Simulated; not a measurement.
**Al2H6SSi: one molecule under many settings**

How do the results and run time of Al2H6SSi respond when the settings are drawn wide?

Program: an electronic-structure code, Gaussian basis. Level of theory: the settings change from run to run. These are calculated values, not measurements.

## (1) The relaxed structure

The geometry comes from an earlier relaxation with PBE0-D4 in a triple-zeta def2 set; it is a stationary point, not always the lowest conformer.

SMILES `[AlH2][S][AlH][SiH3]`, 10 atoms, charge 0, spin multiplicity 1.

Atoms are counted from 1 here; the program's logs count them from 0.

Bond lengths: Al1–S2 2.237 Å, Al1–H5 1.589 Å, Al1–H6 1.581 Å, S2–Al3 2.151 Å, Al3–Si4 2.461 Å, Al3–H7 1.578 Å, Si4–H8 1.485 Å, Si4–H9 1.536 Å, Si4–H10 1.490 Å. Angles: S2–Al1–H5 115.2°, S2–Al1–H6 117.6°, H5–Al1–H6 123.3°, Al1–S2–Al3 89.5°, S2–Al3–Si4 106.6°, S2–Al3–H7 126.2°, Si4–Al3–H7 126.9°, Al3–Si4–H8 122.0°, Al3–Si4–H9 102.3°, Al3–Si4–H10 114.8°, H8–Si4–H9 104.6°, H8–Si4–H10 109.2°, H9–Si4–H10 100.9°.

## (2) revPBE/STO-3G

Options: atoms shaken by 0.15 Å, the search for lower states set to off.

File in.yaml:

```yaml
crystal:
  periodic: [false, false, false]
  atoms:
    - {symbol: Al, position_ang: [-0.884325, 0.888931, -1.095936]}
    - {symbol: S, position_ang: [1.283633, 1.781436, -1.033437]}
    - {symbol: Al, position_ang: [1.674879, -0.321219, 0.062148]}
    - {symbol: Si, position_ang: [0.008165, -1.360693, 0.882072]}
    - {symbol: H, position_ang: [-1.432994, 0.005861, -1.837135]}
    - {symbol: H, position_ang: [-1.947875, 2.095946, -0.424658]}
    - {symbol: H, position_ang: [3.269525, -0.524323, -0.328538]}
    - {symbol: H, position_ang: [-0.661520, -2.244341, 0.522111]}
    - {symbol: H, position_ang: [-1.313407, -0.203166, 0.873719]}
    - {symbol: H, position_ang: [0.119148, -1.105797, 2.584170]}
basis:
  gaussian: {orbitals: STO-3G}
hamiltonian: {xc: {name: revPBE}}
scf: {lower_state_search: off}
```

Run with:

```bash
> dft run in.yaml --threads 2 --pin off --events-out ev --progress --plain --max-ram 4352MiB
```

What it wrote:

```text
Functional definition: revPBE
  name "revPBE"
  cite "Zhang & Yang, Phys. Rev. Lett. 80, 890 (1998) doi:10.1103/PhysRevLett.80.890"
  cite "Perdew, Burke & Ernzerhof, Phys. Rev. Lett. 77, 3865 (1996) doi:10.1103/PhysRevLett.77.3865"
  parameter kappa = 1.245
  parameter beta = 0.06672455060314922
  exchange = pbe_x(kappa = kappa, mu = beta*pi^2/3)
  correlation = pbe_c(beta = beta)
these checks for a lower state are left out or cut short: stability, starts, cluster_reference, orbital_swaps, neighbouring_geometries, increment
468 factors; integrals over basis functions are off by at most 4.9e-5 eV
mean field evaluation 1: about -31614.9468 eV, gradient 4.3e1 eV
mean field evaluation 2: about -31544.0871 eV, gradient 1.2e2 eV
mean field evaluation 4: about -31622.7034 eV, gradient 4.0e0 eV
mean field evaluation 8: about -31622.7298 eV, gradient 1.8e-1 eV
mean field evaluation 16: about -31622.7300 eV, gradient 6.1e-6 eV
mean field -31622.72996529 eV, -1162.1138915682 hartree, gradient 6.1e-6 eV, S^2 0.000000; 0 other end points of the search recorded, 0 dependent functions left out
reference -31622.72999414 eV, -1162.1138926283 hartree; 31, 31 occupied and 11, 11 virtual orbitals, 468 factors
Total energy: -31622.72999414 eV, -1162.1138926283 hartree
Checks for a lower state left out: stability, starts, cluster_reference, orbital_swaps, neighbouring_geometries, increment
```

Run time: 0.55 s. Hardware: 2 threads of Arm Neoverse V1, shared host.

## (3) B3LYP5/cc-pVTZ-DK

Options: high accuracy.

File in.yaml:

```yaml
crystal:
  periodic: [false, false, false]
  atoms:
    - {symbol: Al, position_ang: [-0.967817, 1.086674, -0.923729]}
    - {symbol: S, position_ang: [1.134493, 1.841285, -1.053186]}
    - {symbol: Al, position_ang: [1.833785, -0.019250, -0.230400]}
    - {symbol: Si, position_ang: [-0.070060, -1.020314, 0.964965]}
    - {symbol: H, position_ang: [-1.277745, -0.207860, -1.792332]}
    - {symbol: H, position_ang: [-2.083362, 2.101951, -0.451252]}
    - {symbol: H, position_ang: [3.319546, -0.551150, -0.259002]}
    - {symbol: H, position_ang: [-0.696855, -2.291369, 0.522973]}
    - {symbol: H, position_ang: [-1.167152, 0.037384, 0.775075]}
    - {symbol: H, position_ang: [0.058365, -1.028453, 2.449787]}
basis:
  gaussian: {orbitals: cc-pVTZ-DK}
hamiltonian: {xc: {name: B3LYP5}}
accuracy: high
output: {forces: true}
```

The command is unchanged.

What it wrote, shortened:

```text
Functional definition: B3LYP5
  name "B3LYP5"
  cite "Stephens, Devlin, Chabalowski & Frisch, J. Phys. Chem. 98, 11623 (1994) doi:10.1021/j100096a001"
  cite "Becke, Phys. Rev. A 38, 3098 (1988) doi:10.1103/PhysRevA.38.3098"
  cite "Lee, Yang & Parr, Phys. Rev. B 37, 785 (1988) doi:10.1103/PhysRevB.37.785"
  cite "Vosko, Wilk & Nusair, Can. J. Phys. 58, 1200 (1980) doi:10.1139/p80-159"
[...]
3893 factors; integrals over basis functions are off by at most 3.6e-9 eV
[...]
mean field -32073.55781050 eV, -1178.6815092974 hartree, gradient 5.1e-8 eV, S^2 0.000000; 0 other end points of the search recorded, 0 dependent functions left out
[...]
reference -32073.55785877 eV, -1178.6815110714 hartree; 31, 31 occupied and 189, 189 virtual orbitals, 3893 factors
Total energy: -32073.55785877 eV, -1178.6815110714 hartree
Relativity: scalar
Atom 0 at    -0.967817     1.086674    -0.923729 Å, force    -0.360070     0.075101    -0.107967 eV/Å
Atom 1 at     1.134493     1.841285    -1.053186 Å, force     0.102302     0.214783    -0.091965 eV/Å
Atom 2 at     1.833785    -0.019250    -0.230400 Å, force     0.248418    -0.173350     0.064815 eV/Å
Atom 3 at    -0.070060    -1.020314     0.964965 Å, force    -0.043651    -0.116053     0.164683 eV/Å
Atom 4 at    -1.277745    -0.207860    -1.792332 Å, force    -0.006776     0.069757     0.010138 eV/Å
Atom 5 at    -2.083362     2.101951    -0.451252 Å, force     0.027182    -0.021589    -0.032286 eV/Å
Atom 6 at     3.319546    -0.551150    -0.259002 Å, force    -0.037474     0.010342     0.003602 eV/Å
Atom 7 at    -0.696855    -2.291369     0.522973 Å, force     0.009699     0.018008     0.027020 eV/Å
Atom 8 at    -1.167152     0.037384     0.775075 Å, force     0.067835    -0.056847    -0.017753 eV/Å
Atom 9 at     0.058365    -1.028453     2.449787 Å, force    -0.007465    -0.020152    -0.020287 eV/Å
Dipole moment:     0.129387    -0.390936     0.254259 e Å
```

Wall time 41 s (2 threads of Arm Neoverse V1, shared host); peak memory 1.4 GiB.

Largest force 0.383 eV/Å, dipole 2.32 D.

## (4) B3LYP5/def2-SVP

This run has multiplicity 3, restricted open-shell orbitals, finite nuclei.

Changes to in.yaml since step 3:

```diff
@@ -14,5 +14,5 @@
 basis:
-  gaussian: {orbitals: cc-pVTZ-DK}
+  gaussian: {orbitals: def2-SVP, nuclear_model: gaussian}
+magnetization: {spin_polarized: false, initial_magnetization: 2}
 hamiltonian: {xc: {name: B3LYP5}}
-accuracy: high
 output: {forces: true}
```

Launched as before.

What it wrote, shortened:

```text
Functional definition: B3LYP5
  name "B3LYP5"
  cite "Stephens, Devlin, Chabalowski & Frisch, J. Phys. Chem. 98, 11623 (1994) doi:10.1021/j100096a001"
  cite "Becke, Phys. Rev. A 38, 3098 (1988) doi:10.1103/PhysRevA.38.3098"
  cite "Lee, Yang & Parr, Phys. Rev. B 37, 785 (1988) doi:10.1103/PhysRevB.37.785"
  cite "Vosko, Wilk & Nusair, Can. J. Phys. 58, 1200 (1980) doi:10.1139/p80-159"
[...]
952 factors; integrals over basis functions are off by at most 1.1e-3 eV
[...]
mean field -31988.04404631 eV, -1175.5389364270 hartree, gradient 3.5e-5 eV, S^2 2.000000; 6 other end points of the search recorded, 0 dependent functions left out
[...]
reference -31988.04434487 eV, -1175.5389473987 hartree; 32, 30 occupied and 70, 72 virtual orbitals, 952 factors
Total energy: -31988.04434487 eV, -1175.5389473987 hartree
Atom 0 at    -0.967817     1.086674    -0.923729 Å, force    -0.466869    -0.502941    -0.437702 eV/Å
Atom 1 at     1.134493     1.841285    -1.053186 Å, force    -0.430879     1.536977    -0.284747 eV/Å
Atom 2 at     1.833785    -0.019250    -0.230400 Å, force     0.813454    -1.352293     0.409863 eV/Å
Atom 3 at    -0.070060    -1.020314     0.964965 Å, force    -0.017421     0.486789     0.380259 eV/Å
Atom 4 at    -1.277745    -0.207860    -1.792332 Å, force     0.014427     0.127316    -0.125553 eV/Å
Atom 5 at    -2.083362     2.101951    -0.451252 Å, force     0.074686     0.072834     0.120572 eV/Å
Atom 6 at     3.319546    -0.551150    -0.259002 Å, force    -0.025173    -0.163643    -0.071280 eV/Å
Atom 7 at    -0.696855    -2.291369     0.522973 Å, force     0.005572    -0.142064    -0.140866 eV/Å
Atom 8 at    -1.167152     0.037384     0.775075 Å, force     0.011126     0.097073    -0.070115 eV/Å
Atom 9 at     0.058365    -1.028453     2.449787 Å, force     0.021077    -0.160048     0.219568 eV/Å
Dipole moment:    -0.252043    -0.079266     0.121836 e Å
```

It took 13 s on 2 threads of Arm Neoverse V1, shared host.

Largest force 1.630 eV/Å, dipole 1.40 D.

## (5) r2SCAN0/aug-cc-pVTZ

Options: charge +1, multiplicity 2, atoms shaken by 0.15 Å, relativity set to scalar, the search for lower states set to full.

File in.yaml:

```yaml
crystal:
  periodic: [false, false, false]
  atoms:
    - {symbol: Al, position_ang: [-0.923314, 1.104176, -0.748955]}
    - {symbol: S, position_ang: [1.158786, 1.849525, -0.843360]}
    - {symbol: Al, position_ang: [2.161285, 0.021157, -0.290651]}
    - {symbol: Si, position_ang: [-0.095912, -0.991123, 0.811182]}
    - {symbol: H, position_ang: [-1.113811, -0.295216, -1.793832]}
    - {symbol: H, position_ang: [-2.218725, 2.249001, -0.330727]}
    - {symbol: H, position_ang: [3.478203, -0.792396, -0.336557]}
    - {symbol: H, position_ang: [-0.508600, -2.266024, 0.731665]}
    - {symbol: H, position_ang: [-1.082723, 0.230182, 0.763367]}
    - {symbol: H, position_ang: [0.321515, -1.188860, 2.275064]}
basis:
  gaussian: {orbitals: aug-cc-pVTZ}
total_charge: 1
magnetization: {spin_polarized: true, initial_magnetization: 1}
hamiltonian: {xc: {name: r2SCAN0}, pseudopotentials: {relativity: scalar}}
scf: {lower_state_search: full}
```

The command is unchanged.

What it wrote, shortened:

```text
Functional definition: r2SCAN0
  name "r2SCAN0"
  cite "Bursch, Neugebauer, Ehlert & Grimme, J. Chem. Phys. 156, 134105 (2022) doi:10.1063/5.0086040"
  cite "Furness, Kaplan, Ning, Perdew & Sun, J. Phys. Chem. Lett. 11, 8208 (2020) doi:10.1021/acs.jpclett.0c02405"
  cite "Furness, Kaplan, Ning, Perdew & Sun, J. Phys. Chem. Lett. 11, 9248 (2020) doi:10.1021/acs.jpclett.0c03077"
  parent r2scan
[...]
1808 factors; their error is unknown
[...]
mean field -32056.44490336 eV, -1178.0526215596 hartree, gradient 2.9e-5 eV, S^2 0.765843; 6 other end points of the search recorded, 0 dependent functions left out
reference -32056.44492186 eV, -1178.0526222397 hartree; 31, 30 occupied and 307, 308 virtual orbitals, 1808 factors
Total energy: -32056.44492186 eV, -1178.0526222397 hartree
Relativity: scalar
```

Run time: 4.1 min. Hardware: 2 threads of Arm Neoverse V1, shared host; peak memory 1.3 GiB.

⟨S²⟩ 0.766.

## (6) PBE0-DH/def2-SVPD

Set apart from the defaults: high accuracy.

File in.yaml:

```yaml
crystal:
  periodic: [false, false, false]
  atoms:
    - {symbol: Al, position_ang: [-0.967817, 1.086674, -0.923729]}
    - {symbol: S, position_ang: [1.134493, 1.841285, -1.053186]}
    - {symbol: Al, position_ang: [1.833785, -0.019250, -0.230400]}
    - {symbol: Si, position_ang: [-0.070060, -1.020314, 0.964965]}
    - {symbol: H, position_ang: [-1.277745, -0.207860, -1.792332]}
    - {symbol: H, position_ang: [-2.083362, 2.101951, -0.451252]}
    - {symbol: H, position_ang: [3.319546, -0.551150, -0.259002]}
    - {symbol: H, position_ang: [-0.696855, -2.291369, 0.522973]}
    - {symbol: H, position_ang: [-1.167152, 0.037384, 0.775075]}
    - {symbol: H, position_ang: [0.058365, -1.028453, 2.449787]}
basis:
  gaussian: {orbitals: def2-SVPD}
hamiltonian: {xc: {name: PBE0-DH}}
accuracy: high
output: {forces: true}
```

The command is unchanged.

What it wrote, shortened:

```text
Functional definition: PBE0-DH
  name "PBE0-DH"
  cite "Brémond & Adamo, J. Chem. Phys. 135, 024106 (2011) doi:10.1063/1.3604569"
  cite "Perdew, Burke & Ernzerhof, Phys. Rev. Lett. 77, 3865 (1996) doi:10.1103/PhysRevLett.77.3865"
[...]
2835 factors; integrals over basis functions are off by at most 3.8e-9 eV
[...]
mean field -31978.74282800 eV, -1175.1971229586 hartree, gradient 6.3e-8 eV, S^2 0.000000; 0 other end points of the search recorded, 0 dependent functions left out
20 core orbitals not correlated: weight in the atoms' cores, before any rotation towards them, 1.000 or more for the frozen orbitals, at most 0.000 for the correlated occupied ones
reference -31978.74283102 eV, -1175.1971230696 hartree; 11, 11 occupied and 116, 116 virtual orbitals, 2835 factors
second order -13.48997198 eV of doubles, -0.00000000 eV of singles
[...]
Total energy: -31980.42907752 eV, -1175.2590914854 hartree
Atom 0 at    -0.967817     1.086674    -0.923729 Å, force    -0.216493     0.023156    -0.036290 eV/Å
Atom 1 at     1.134493     1.841285    -1.053186 Å, force     0.027225     0.111497    -0.035833 eV/Å
Atom 2 at     1.833785    -0.019250    -0.230400 Å, force     0.185269    -0.145199     0.049504 eV/Å
Atom 3 at    -0.070060    -1.020314     0.964965 Å, force    -0.027460    -0.018425     0.051422 eV/Å
Atom 4 at    -1.277745    -0.207860    -1.792332 Å, force     0.019229     0.025215     0.018754 eV/Å
Atom 5 at    -2.083362     2.101951    -0.451252 Å, force     0.028927    -0.022872    -0.013874 eV/Å
Atom 6 at     3.319546    -0.551150    -0.259002 Å, force    -0.054971     0.014991     0.000627 eV/Å
Atom 7 at    -0.696855    -2.291369     0.522973 Å, force     0.004688    -0.009190    -0.029895 eV/Å
Atom 8 at    -1.167152     0.037384     0.775075 Å, force     0.014179     0.012790    -0.016799 eV/Å
Atom 9 at     0.058365    -1.028453     2.449787 Å, force     0.019409     0.008036     0.012385 eV/Å
Dipole moment:     0.113816    -0.435030     0.281799 e Å
```

Run time: 51 s. Hardware: 2 threads of Arm Neoverse V1, shared host; peak memory 0.74 GiB.

Largest force 0.241 eV/Å, dipole 2.55 D.

(Continued in part 2 of 2.)
